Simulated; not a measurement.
# InGaP₂: a line through a two-coordinate scan

Aim: follow the energy of InGaP₂ (R3m, No. 160; 4 atoms in the cell) along one coordinate, c/a of the conventional cell, with the other held at volume per atom = 25.15 Å³.

Method: DFT PBEsol, scalar-relativistic, plane waves, PAW.

17 further runs of the same task are left out: 17 set aside as unsound or not needed.

### Step 1. The structure to begin with

The structure is trigonal, space group R3m (No. 160). The conventional cell has a = 3.999 Å, b = 3.999 Å, c = 19.687 Å, α = 90.00°, β = 90.00°, γ = 120.00°. Around In (site symmetry 3m) lie 4 P at 2.50 to 2.54 Å. Ga (site symmetry 3m) has 4 P at 2.35 to 2.42 Å as nearest neighbours. Around P (site symmetry 3m) lie 1 Ga at 2.35 Å and 3 In at 2.50 Å. P (site symmetry 3m) has 3 Ga at 2.42 Å and 1 In at 2.54 Å as nearest neighbours.

As a file:

```
CELL_PARAMETERS angstrom
1.99964 1.15449 6.56245
-1.99964 1.15449 6.56245
0.00000 -2.30898 6.56245
ATOMIC_POSITIONS crystal
In 0.50072 0.50072 0.50072
Ga 0.00006 0.00006 0.00006
P 0.11936 0.11936 0.11936
P 0.62986 0.62986 0.62986
```

It goes back to an entry of the Materials Project, which need not be the stable form.

It is the result of an earlier relaxation at this level (volume 22.72 Å³/atom; gap on the mesh: 0.66 eV).

### Step 2. What is varied

The energy is mapped over volume and the cell's shape.

The axes are (1) volume per atom: 7 values from 19.09 to 26.36 Å³; (2) c/a of the conventional cell: 7 values from 4.543 to 5.334.

Nothing else is relaxed (fractional coordinates fixed). Energies count from the relaxed crystal. Points are written as (first, second).

### Step 3. Point (25.15 Å³, 4.543)

input.yaml reads:

```yaml
crystal:
  lattice:
    - [2.1243705488, 1.2265059081, 6.4347183923]
    - [-2.1243705488, 1.2265059081, 6.4347183923]
    - [0.0, -2.4530118165, 6.4347183923]
  atoms:
    - { symbol: In, position: [0.5007151805, 0.5007151805, 0.5007151805] }
    - { symbol: Ga, position: [6.29082e-05, 6.29082e-05, 6.29082e-05] }
    - { symbol: P, position: [0.1193607922, 0.1193607922, 0.1193607922] }
    - { symbol: P, position: [0.6298601191, 0.6298601191, 0.6298601191] }
basis:
  ecutwfc: 420
kpoints:
  mp_grid: { grid: [9, 9, 9] }
hamiltonian:
  xc: pbesol
  pseudopotentials: { kind: paw, paw: { folder: soft_1 } }
scf:
  occupations: { method: gaussian, width: 0.05 }
output:
  forces: true
  stress: true
  eigenvalues: true
```

Launch:

```console
$ dft run input.yaml --threads 1 --pin off --max-ram 2048MiB --backend cpu --events-out ev --progress --plain --runs-dir out
```

Standard output (excerpt; [...] marks lines left out):

```text
Warning: <dir> the record states the generating functional pbe (its physics header spells it `PBE`), which answers neither for hamiltonian.xc's functional nor for the pbesol family's — results may be inconsistent (PPs are generated against a specific XC)
[...]
Warning: RAYON_NUM_THREADS=1 ignored (pool sized by the plan → 1); use --threads N
[...]
Pseudopotentials: kind: paw
Pseudopotential: In, paw, valence charge 13, recommended cutoff 420 eV (normal), <dir>
Pseudopotential: Ga, paw, valence charge 13, recommended cutoff 420 eV (normal), <dir>
Pseudopotential: P, paw, valence charge 5, recommended cutoff 420 eV (normal), <dir>
Functional definition: PBEsol
[...]
Crystal: 4 atoms, lattice volume = 100.596 Å³
Basis set: ecut = 420 eV, 1965 PW (Γ), FFT grids on a1−a3, a2−a3, a3, exchange–correlation on 60×60×96 points (8 copies of the dense FFT grid, shifted against one another)
Bands: 22, of which v1, the nominal top of the filled ones, is band 18 counted from 1 (17 counted from 0)
Symmetry: 6 space group operations
Space group: R3m (ITA 160), of the structure as read, at distance tolerance 4.7e-5 Å
k-points: 85 of 729 (time reversal used)
[...]
SCF iter   1: F=—  HF=-10749.832673 eV  |F-HF|=—  |Δ(HF+E_count)|=         —  Δρ=3.47e-2  dr2=1.29e0  ethr=3.10e-3  ⟨swp⟩=6.9  Hψ=10104  notcnv=0
[...]
SCF iter   9: F=-10749.493953 eV  HF=-10749.493953 eV  |F-HF|=3.66e-9  |Δ(HF+E_count)|=   1.74e-7  Δρ=4.08e-6  dr2=2.76e-8  ethr=2.78e-10  ⟨swp⟩=7.2  Hψ=9463  notcnv=0
[...]
SCF converged after 9 iterations
Free energy (F): -10749.493953 eV
[...]
E sigma→0 (E₀):  -10749.493953 eV
Entropy (-TS):   -0.000000 eV (-0.000 meV/atom)
Fermi energy:    5.887635 eV
[...]
--- Forces (eV/Å), atoms counted from 1 ---
  atom   1  In    -0.00000000     0.00000000    -0.76756616
  atom   2  Ga     0.00000000     0.00000000    -0.48560814
  atom   3  P      0.00000000    -0.00000000     0.76307389
  atom   4  P      0.00000000    -0.00000000     0.49009902
[...]
--- Stress (GPa, compression-positive) ---
       -8.411125       0.000000      -0.000000
        0.000000      -8.411125      -0.000000
       -0.000000      -0.000000       1.205903
  P = ⅓ Tr σ = -5.2054 GPa (-52.054 kbar)
--- Band table (eV; the first three rows and the last of 85) ---
  k-point 0: bands = ["-8.8414", "-8.7602", "-8.7602", "-8.7209", "-8.7209", "-8.3119", "-8.1953", "-8.1953", "-8.1031", "-8.1031", "-5.6067", "-3.6402", "-0.1277", "4.4897", "4.4897", "5.4201", "5.7539", "5.7539", "6.0151", "6.8138", "9.2852", "9.2852"]
[...]
```

It took 7.3 s on 1 thread of AMD EPYC 9R45 (Zen 5), shared host; peak memory 0.5 GiB.

That is 87 meV/atom from the zero.

### Step 4. Point (25.15 Å³, 4.667)

Edit input.yaml of step 3 so:

```diff
@@ -2,5 +2,5 @@
   lattice:
-    - [2.1243705488, 1.2265059081, 6.4347183923]
-    - [-2.1243705488, 1.2265059081, 6.4347183923]
-    - [0.0, -2.4530118165, 6.4347183923]
+    - [2.1055393359, 1.2156337022, 6.5503328739]
+    - [-2.1055393359, 1.2156337022, 6.5503328739]
+    - [0.0, -2.4312674048, 6.5503328738]
   atoms:
```

Launch:

```console
$ dft run input.yaml --threads 1 --pin off --max-ram 2048MiB --backend cpu --events-out ev --progress --plain --runs-dir out
```

Standard output (excerpt; [...] marks lines left out):

```text
[...]
SCF converged after 9 iterations
Free energy (F): -10749.581342 eV
[...]
E sigma→0 (E₀):  -10749.581342 eV
Entropy (-TS):   -0.000001 eV (-0.000 meV/atom)
Fermi energy:    5.891843 eV
[...]
--- Forces (eV/Å), atoms counted from 1 ---
  atom   1  In     0.00000000     0.00000000    -0.51237202
  atom   2  Ga     0.00000000     0.00000000    -0.23014860
  atom   3  P      0.00000000    -0.00000000     0.49228317
  atom   4  P      0.00000000    -0.00000000     0.25023970
[...]
--- Stress (GPa, compression-positive) ---
       -7.629641       0.000000       0.000000
        0.000000      -7.629641      -0.000000
        0.000000      -0.000000      -1.569286
  P = ⅓ Tr σ = -5.6095 GPa (-56.095 kbar)
--- Band table (eV; the first three rows and the last of 85) ---
  k-point 0: bands = ["-8.8242", "-8.7587", "-8.7587", "-8.7157", "-8.7157", "-8.2775", "-8.1898", "-8.1898", "-8.0891", "-8.0891", "-5.5982", "-3.7490", "-0.0929", "4.5747", "4.5747", "5.4971", "5.7741", "5.7741", "6.0025", "6.9285", "9.3775", "9.3775"]
[...]
```

It took 7.2 s on 1 thread of AMD EPYC 9R45 (Zen 5), shared host; peak memory 0.5 GiB.

That is 66 meV/atom from the zero.

### Step 5. Grid point (25.15 Å³, 4.793)

Edit input.yaml of step 4 so:

```diff
@@ -2,5 +2,5 @@
   lattice:
-    - [2.1055393359, 1.2156337022, 6.5503328739]
-    - [-2.1055393359, 1.2156337022, 6.5503328739]
-    - [0.0, -2.4312674048, 6.5503328738]
+    - [2.0868648629, 1.2048519902, 6.6680897343]
+    - [-2.0868648629, 1.2048519902, 6.6680897343]
+    - [0.0, -2.4097039808, 6.6680897342]
   atoms:
@@ -23 +23,5 @@
   eigenvalues: true
+  write_density: true
+  write_potential: true
+  elf: true
+  volumetric_format: npy
```

Launch:

```console
$ dft run input.yaml --threads 1 --pin off --max-ram 2048MiB --backend cpu --events-out ev --progress --plain --runs-dir out
```

Standard output (excerpt; [...] marks lines left out):

```text
[...]
SCF converged after 9 iterations
Free energy (F): -10749.630502 eV
[...]
E sigma→0 (E₀):  -10749.630500 eV
Entropy (-TS):   -0.000005 eV (-0.001 meV/atom)
Fermi energy:    5.894334 eV
[...]
--- Forces (eV/Å), atoms counted from 1 ---
  atom   1  In     0.00000000     0.00000000    -0.30500194
  atom   2  Ga    -0.00000000     0.00000000    -0.02814569
  atom   3  P     -0.00000000    -0.00000000     0.27044846
  atom   4  P     -0.00000000    -0.00000000     0.06269821
[...]
--- Stress (GPa, compression-positive) ---
       -6.786971       0.000000       0.000000
        0.000000      -6.786971      -0.000000
        0.000000      -0.000000      -4.014648
  P = ⅓ Tr σ = -5.8629 GPa (-58.629 kbar)
--- Band table (eV; the first three rows and the last of 85) ---
  k-point 0: bands = ["-8.8137", "-8.7605", "-8.7605", "-8.7145", "-8.7145", "-8.2510", "-8.1874", "-8.1874", "-8.0791", "-8.0791", "-5.5932", "-3.8600", "-0.0560", "4.6583", "4.6583", "5.5604", "5.8003", "5.8003", "5.9793", "7.0409", "9.4707", "9.4707"]
[...]
```

It took 9.2 s on 1 thread of AMD EPYC 9R45 (Zen 5), shared host; peak memory 0.49 GiB.

Axes a, b and c in the maps are those of this run's conventional cell (a, b, c = 4.174, 4.174, 20.004 Å).

Density in a lattice plane of the grid's cell (edges 4.17 and 20.00 Å, at 0.000 of the third edge), which holds In and Ga and P.

Values in e/Å³, 12 rows by 6 columns:
```
 0.04  0.05  0.07  0.10  0.07  0.05
 0.02  0.05  0.18  0.34  0.18  0.05
 0.02  0.03  0.09  0.15  0.09  0.03
 0.57  0.43  0.18  0.15  0.18  0.43
 0.63  0.32  0.07  0.03  0.07  0.32
10.75  2.46  0.18  0.12  0.18  2.46
 0.05  0.06  0.09  0.13  0.09  0.06
 0.02  0.04  0.18  0.34  0.18  0.04
 0.01  0.02  0.07  0.12  0.07  0.02
 0.42  0.30  0.18  0.21  0.18  0.30
 0.76  0.43  0.09  0.03  0.09  0.43
50.91  1.34  0.18  0.14  0.18  1.34
```
Columns run along the first of these edges and rows up along the second, over one cell in 6 and 12 even steps from the bottom left corner. Atoms in the plane (fractional): In at (0.00, 0.50), Ga at (0.00, 0.00), P at (0.00, 0.12), P at (0.00, 0.63).

ELF in the same plane.

Values, 12 rows by 6 columns:
```
0.11 0.11 0.26 0.38 0.26 0.11
0.02 0.12 0.31 0.30 0.31 0.12
0.01 0.04 0.33 0.55 0.33 0.04
0.69 0.82 0.48 0.23 0.48 0.82
0.89 0.76 0.26 0.04 0.26 0.76
0.01 0.18 0.31 0.46 0.31 0.18
0.12 0.14 0.33 0.45 0.33 0.14
0.01 0.11 0.48 0.57 0.48 0.11
0.01 0.04 0.26 0.45 0.26 0.04
0.70 0.73 0.32 0.22 0.32 0.73
0.85 0.78 0.33 0.05 0.33 0.78
0.40 0.20 0.47 0.54 0.47 0.20
```
Columns run along the first of these edges and rows up along the second, over one cell in 6 and 12 even steps from the bottom left corner. Atoms in the plane (fractional): In at (0.00, 0.50), Ga at (0.00, 0.00), P at (0.00, 0.12), P at (0.00, 0.63).

Both are smooth fields of the valence electrons: close to the nuclei they are not physical.

The highest ELF values outside the cores: 0.91 on the P–Ga line, 0.9 Å from P; 0.90 on the P–In line, 0.8 Å from P; 0.90 in the shell around P, 0.8 Å from P.

On the map this point reads 53 meV/atom.

### Step 6. Point (25.15 Å³, 5.056)

Edit input.yaml of step 5 so:

```diff
@@ -2,5 +2,5 @@
   lattice:
-    - [2.0868648629, 1.2048519902, 6.6680897343]
-    - [-2.0868648629, 1.2048519902, 6.6680897343]
-    - [0.0, -2.4097039808, 6.6680897342]
+    - [2.0500064671, 1.1835717855, 6.9100251323]
+    - [-2.0500064671, 1.1835717855, 6.9100251323]
+    - [0.0, -2.3671435714, 6.9100251323]
   atoms:
@@ -23,5 +23 @@
   eigenvalues: true
-  write_density: true
-  write_potential: true
-  elf: true
-  volumetric_format: npy
```

Launch:

```console
$ dft run input.yaml --threads 1 --pin off --max-ram 2048MiB --backend cpu --events-out ev --progress --plain --runs-dir out
```

Standard output (excerpt; [...] marks lines left out):

```text
Warning: <dir> the record states the generating functional pbe (its physics header spells it `PBE`), which answers neither for hamiltonian.xc's functional nor for the pbesol family's — results may be inconsistent (PPs are generated against a specific XC)
[...]
Warning: RAYON_NUM_THREADS=1 ignored (pool sized by the plan → 1); use --threads N
[...]
[... 5 set-up lines as earlier in the session ...]
[...]
Crystal: 4 atoms, lattice volume = 100.596 Å³
Basis set: ecut = 420 eV, 1955 PW (Γ), FFT grids on a1−a3, a2−a3, a3, exchange–correlation on 60×60×100 points (8 copies of the dense FFT grid, shifted against one another)
Bands: 22, of which v1, the nominal top of the filled ones, is band 18 counted from 1 (17 counted from 0)
[... 2 set-up lines as earlier in the session ...]
k-points: 85 of 729 (time reversal used)
[...]
SCF iter   1: F=—  HF=-10749.950698 eV  |F-HF|=—  |Δ(HF+E_count)|=         —  Δρ=3.45e-2  dr2=1.26e0  ethr=3.10e-3  ⟨swp⟩=6.8  Hψ=10043  notcnv=0
[...]
SCF iter   9: F=-10749.625614 eV  HF=-10749.625614 eV  |F-HF|=1.68e-9  |Δ(HF+E_count)|=   1.86e-7  Δρ=4.02e-6  dr2=2.26e-8  ethr=2.78e-10  ⟨swp⟩=7.6  Hψ=9409  notcnv=0
[...]
SCF converged after 9 iterations
Free energy (F): -10749.625614 eV
[...]
E sigma→0 (E₀):  -10749.625565 eV
Entropy (-TS):   -0.000098 eV (-0.024 meV/atom)
Fermi energy:    5.912453 eV
[...]
--- Forces (eV/Å), atoms counted from 1 ---
  atom   1  In     0.00000000     0.00000000    -0.01386990
  atom   2  Ga     0.00000000    -0.00000000     0.23118375
  atom   3  P      0.00000000     0.00000000    -0.04351583
  atom   4  P      0.00000000     0.00000000    -0.17380033
[...]
--- Stress (GPa, compression-positive) ---
       -4.922738       0.000000       0.000000
        0.000000      -4.922738       0.000000
        0.000000       0.000000      -7.969592
  P = ⅓ Tr σ = -5.9384 GPa (-59.384 kbar)
--- Band table (eV; the first three rows and the last of 85) ---
[... band rows left out ...]
[...]
```

Wall time 7.3 s (1 thread of AMD EPYC 9R45 (Zen 5), shared host); peak memory 0.5 GiB.

That is 54 meV/atom from the zero.

### Step 7. Point (25.15 Å³, 5.193)

Edit input.yaml of step 6 so:

```diff
@@ -2,5 +2,5 @@
   lattice:
-    - [2.0500064671, 1.1835717855, 6.9100251323]
-    - [-2.0500064671, 1.1835717855, 6.9100251323]
-    - [0.0, -2.3671435714, 6.9100251323]
+    - [2.0318314354, 1.1730784261, 7.0342004294]
+    - [-2.0318314354, 1.1730784261, 7.0342004294]
+    - [0.0, -2.3461568525, 7.0342004294]
   atoms:
```

Launch:

```console
$ dft run input.yaml --threads 1 --pin off --max-ram 2048MiB --backend cpu --events-out ev --progress --plain --runs-dir out
```

Standard output (excerpt; [...] marks lines left out):

```text
Warning: <dir> the record states the generating functional pbe (its physics header spells it `PBE`), which answers neither for hamiltonian.xc's functional nor for the pbesol family's — results may be inconsistent (PPs are generated against a specific XC)
[...]
Warning: RAYON_NUM_THREADS=1 ignored (pool sized by the plan → 1); use --threads N
[...]
[... 5 set-up lines as earlier in the session ...]
[...]
Crystal: 4 atoms, lattice volume = 100.596 Å³
Basis set: ecut = 420 eV, 1967 PW (Γ), FFT grids on a1−a3, a2−a3, a3, exchange–correlation on 60×60×100 points (8 copies of the dense FFT grid, shifted against one another)
Bands: 22, of which v1, the nominal top of the filled ones, is band 18 counted from 1 (17 counted from 0)
[... 2 set-up lines as earlier in the session ...]
k-points: 85 of 729 (time reversal used)
[...]
SCF iter   1: F=—  HF=-10749.910242 eV  |F-HF|=—  |Δ(HF+E_count)|=         —  Δρ=3.46e-2  dr2=1.29e0  ethr=3.10e-3  ⟨swp⟩=6.8  Hψ=10022  notcnv=0
[...]
SCF iter   9: F=-10749.577016 eV  HF=-10749.577016 eV  |F-HF|=1.04e-9  |Δ(HF+E_count)|=   2.20e-7  Δρ=4.19e-6  dr2=2.39e-8  ethr=2.78e-10  ⟨swp⟩=7.5  Hψ=9411  notcnv=0
[...]
SCF converged after 9 iterations
Free energy (F): -10749.577016 eV
[...]
E sigma→0 (E₀):  -10749.576943 eV
Entropy (-TS):   -0.000145 eV (-0.036 meV/atom)
Fermi energy:    5.942268 eV
[...]
--- Forces (eV/Å), atoms counted from 1 ---
  atom   1  In     0.00000000    -0.00000000     0.07945475
  atom   2  Ga     0.00000000    -0.00000000     0.29612199
  atom   3  P     -0.00000000     0.00000000    -0.14492934
  atom   4  P     -0.00000000     0.00000000    -0.23064881
[...]
--- Stress (GPa, compression-positive) ---
       -3.900076       0.000000      -0.000000
        0.000000      -3.900076       0.000000
       -0.000000       0.000000      -9.509306
  P = ⅓ Tr σ = -5.7698 GPa (-57.698 kbar)
--- Band table (eV; the first three rows and the last of 85) ---
[... band rows left out ...]
[...]
```

Run time: 7.7 s. Hardware: 1 thread of AMD EPYC 9R45 (Zen 5), shared host; peak memory 0.5 GiB.

That is 67 meV/atom from the zero.

### Step 8. Grid point (25.15 Å³, 5.334)

Edit input.yaml of step 7 so:

```diff
@@ -2,5 +2,5 @@
   lattice:
-    - [2.0318314354, 1.1730784261, 7.0342004294]
-    - [-2.0318314354, 1.1730784261, 7.0342004294]
-    - [0.0, -2.3461568525, 7.0342004294]
+    - [2.013818388, 1.1626785883, 7.1606011695]
+    - [-2.013818388, 1.1626785883, 7.1606011695]
+    - [0.0, -2.3253571769, 7.1606011694]
   atoms:
```

Launch:

```console
$ dft run input.yaml --threads 1 --pin off --max-ram 2048MiB --backend cpu --events-out ev --progress --plain --runs-dir out
```

Standard output (excerpt; [...] marks lines left out):

```text
Warning: <dir> the record states the generating functional pbe (its physics header spells it `PBE`), which answers neither for hamiltonian.xc's functional nor for the pbesol family's — results may be inconsistent (PPs are generated against a specific XC)
[...]
Warning: RAYON_NUM_THREADS=1 ignored (pool sized by the plan → 1); use --threads N
[...]
[... 5 set-up lines as earlier in the session ...]
[...]
Crystal: 4 atoms, lattice volume = 100.596 Å³
Basis set: ecut = 420 eV, 1979 PW (Γ), FFT grids on a1−a3, a2−a3, a3, exchange–correlation on 54×54×108 points (8 copies of the dense FFT grid, shifted against one another)
Bands: 22, of which v1, the nominal top of the filled ones, is band 18 counted from 1 (17 counted from 0)
[... 2 set-up lines as earlier in the session ...]
k-points: 85 of 729 (time reversal used)
[...]
SCF iter   1: F=—  HF=-10749.846828 eV  |F-HF|=—  |Δ(HF+E_count)|=         —  Δρ=3.47e-2  dr2=1.32e0  ethr=3.10e-3  ⟨swp⟩=6.8  Hψ=10039  notcnv=0
[...]
SCF iter   9: F=-10749.500912 eV  HF=-10749.500912 eV  |F-HF|=6.04e-10  |Δ(HF+E_count)|=   2.56e-7  Δρ=4.40e-6  dr2=2.56e-8  ethr=2.78e-10  ⟨swp⟩=7.4  Hψ=9288  notcnv=0
[...]
SCF converged after 9 iterations
Free energy (F): -10749.500912 eV
[...]
E sigma→0 (E₀):  -10749.500841 eV
Entropy (-TS):   -0.000142 eV (-0.036 meV/atom)
Fermi energy:    5.992254 eV
[...]
--- Forces (eV/Å), atoms counted from 1 ---
  atom   1  In     0.00000000    -0.00000000     0.14102682
  atom   2  Ga     0.00000000    -0.00000000     0.32633882
  atom   3  P      0.00000000     0.00000000    -0.21417596
  atom   4  P     -0.00000000     0.00000000    -0.25318983
[...]
--- Stress (GPa, compression-positive) ---
       -2.831311       0.000000       0.000000
        0.000000      -2.831311       0.000000
        0.000000       0.000000     -10.800991
  P = ⅓ Tr σ = -5.4879 GPa (-54.879 kbar)
--- Band table (eV; the first three rows and the last of 85) ---
[... band rows left out ...]
[...]
```

Wall time 6.5 s (1 thread of AMD EPYC 9R45 (Zen 5), shared host); peak memory 0.47 GiB.

On the map this point reads 86 meV/atom.

### Step 9. The line in numbers

```
c/a of the conventional cell  step  energy (meV/atom)  slope (meV/atom per unit)  pressure (GPa)  band gap on the k-mesh (eV)  largest force on an atom (eV/Å)
                       4.543     3                 87                       −221           −5.21                         0.26                             0.77
                       4.667     4                 66                       −136           −5.61                         0.23                             0.51
                       4.793     5                 53                        −61           −5.86                         0.18                             0.30
                       4.923     –                 50                          6           −5.97                         0.12                             0.14
                       5.056     6                 54                         63           −5.94                         0.05                             0.23
                       5.193     7                 67                        113           −5.77                         0.00                             0.30
                       5.334     8                 86                        156           −5.49                         0.00                             0.33
```

Energies count from the relaxed crystal. Rows without a step come from runs not printed here or follow by symmetry. Slopes come from the forces (and the stress, where the cell changes), not from differences of energies.

Along the line the energy is lowest at 4.923, 50 meV/atom from the zero. A fit to energies and slopes at the lowest point and its two neighbours puts the minimum at 4.9113, with a curvature of about 480 meV/atom per (unit)². The highest point computed, at 4.543, lies 38 meV/atom above the lowest. The gap on the mesh reads zero on part of the line; semilocal functionals close small gaps early. This is one cut through a surface in two coordinates; the map's lowest point lies off it. A rigid map gives upper bounds: relaxing the other coordinates can only lower a point. The gap on the mesh closes on part of the grid.
